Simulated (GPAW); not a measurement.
Crystal: Mn3Al.

```
Mn Al
1.0
     0.00000    2.85803    2.85803
     2.85803    0.00000    2.85803
     2.85803    2.85803    0.00000
Mn Al
3 1
Direct
  0.00000 0.00000 0.00000
  0.25000 0.25000 0.25000
  0.75000 0.75000 0.75000
  0.50000 0.50000 0.50000
```

The cell comes from a database or a generator and needn't be the stable form of this composition.

Base run:

* Program: GPAW 26.7.0
* Functional: PBEsol
* Potentials or basis: PAW data sets generated in the run's folder for this functional
* Cutoff: 600 eV
* Basis: pw
* k mesh: 7 × 7 × 7
* Occupations: fermi-dirac, width 0.05 eV
* Spin: collinear spin, ferromagnetic start
* Starting moments: [4.0, 4.0, 4.0, 0.0] μB

Its results: pressure -7.8 GPa; net moment 2.52 μB per cell; site moments Mn +0.78, +0.85; Al -0.02 μB.

The run is repeated on the same cell with these changes: hubbard terms from none to Mn d U = 2 eV. What comes out?

Pressure 31.4 GPa; net moment 9.16 μB per cell; site moments Mn +3.22, +2.95; Al -0.14 μB.

Caveats: the moment fell far below its start of 4 μB, so a state of higher moment may lie lower in energy (some runs); the pressure on the cell as given is tens of GPa (some runs); the U is typed as a test and isn't derived for this compound (some runs).

Not every run made on this cell is shown here.

Wall time of the runs with 4 atoms in the input: PBEsol+U band structure, 4 min; PBEsol band structure, 4.6 min. They ran on one thread of Arm Neoverse V2. The times give a sense of scale, and aren't a controlled comparison. The hosts were shared, so the times are rough.
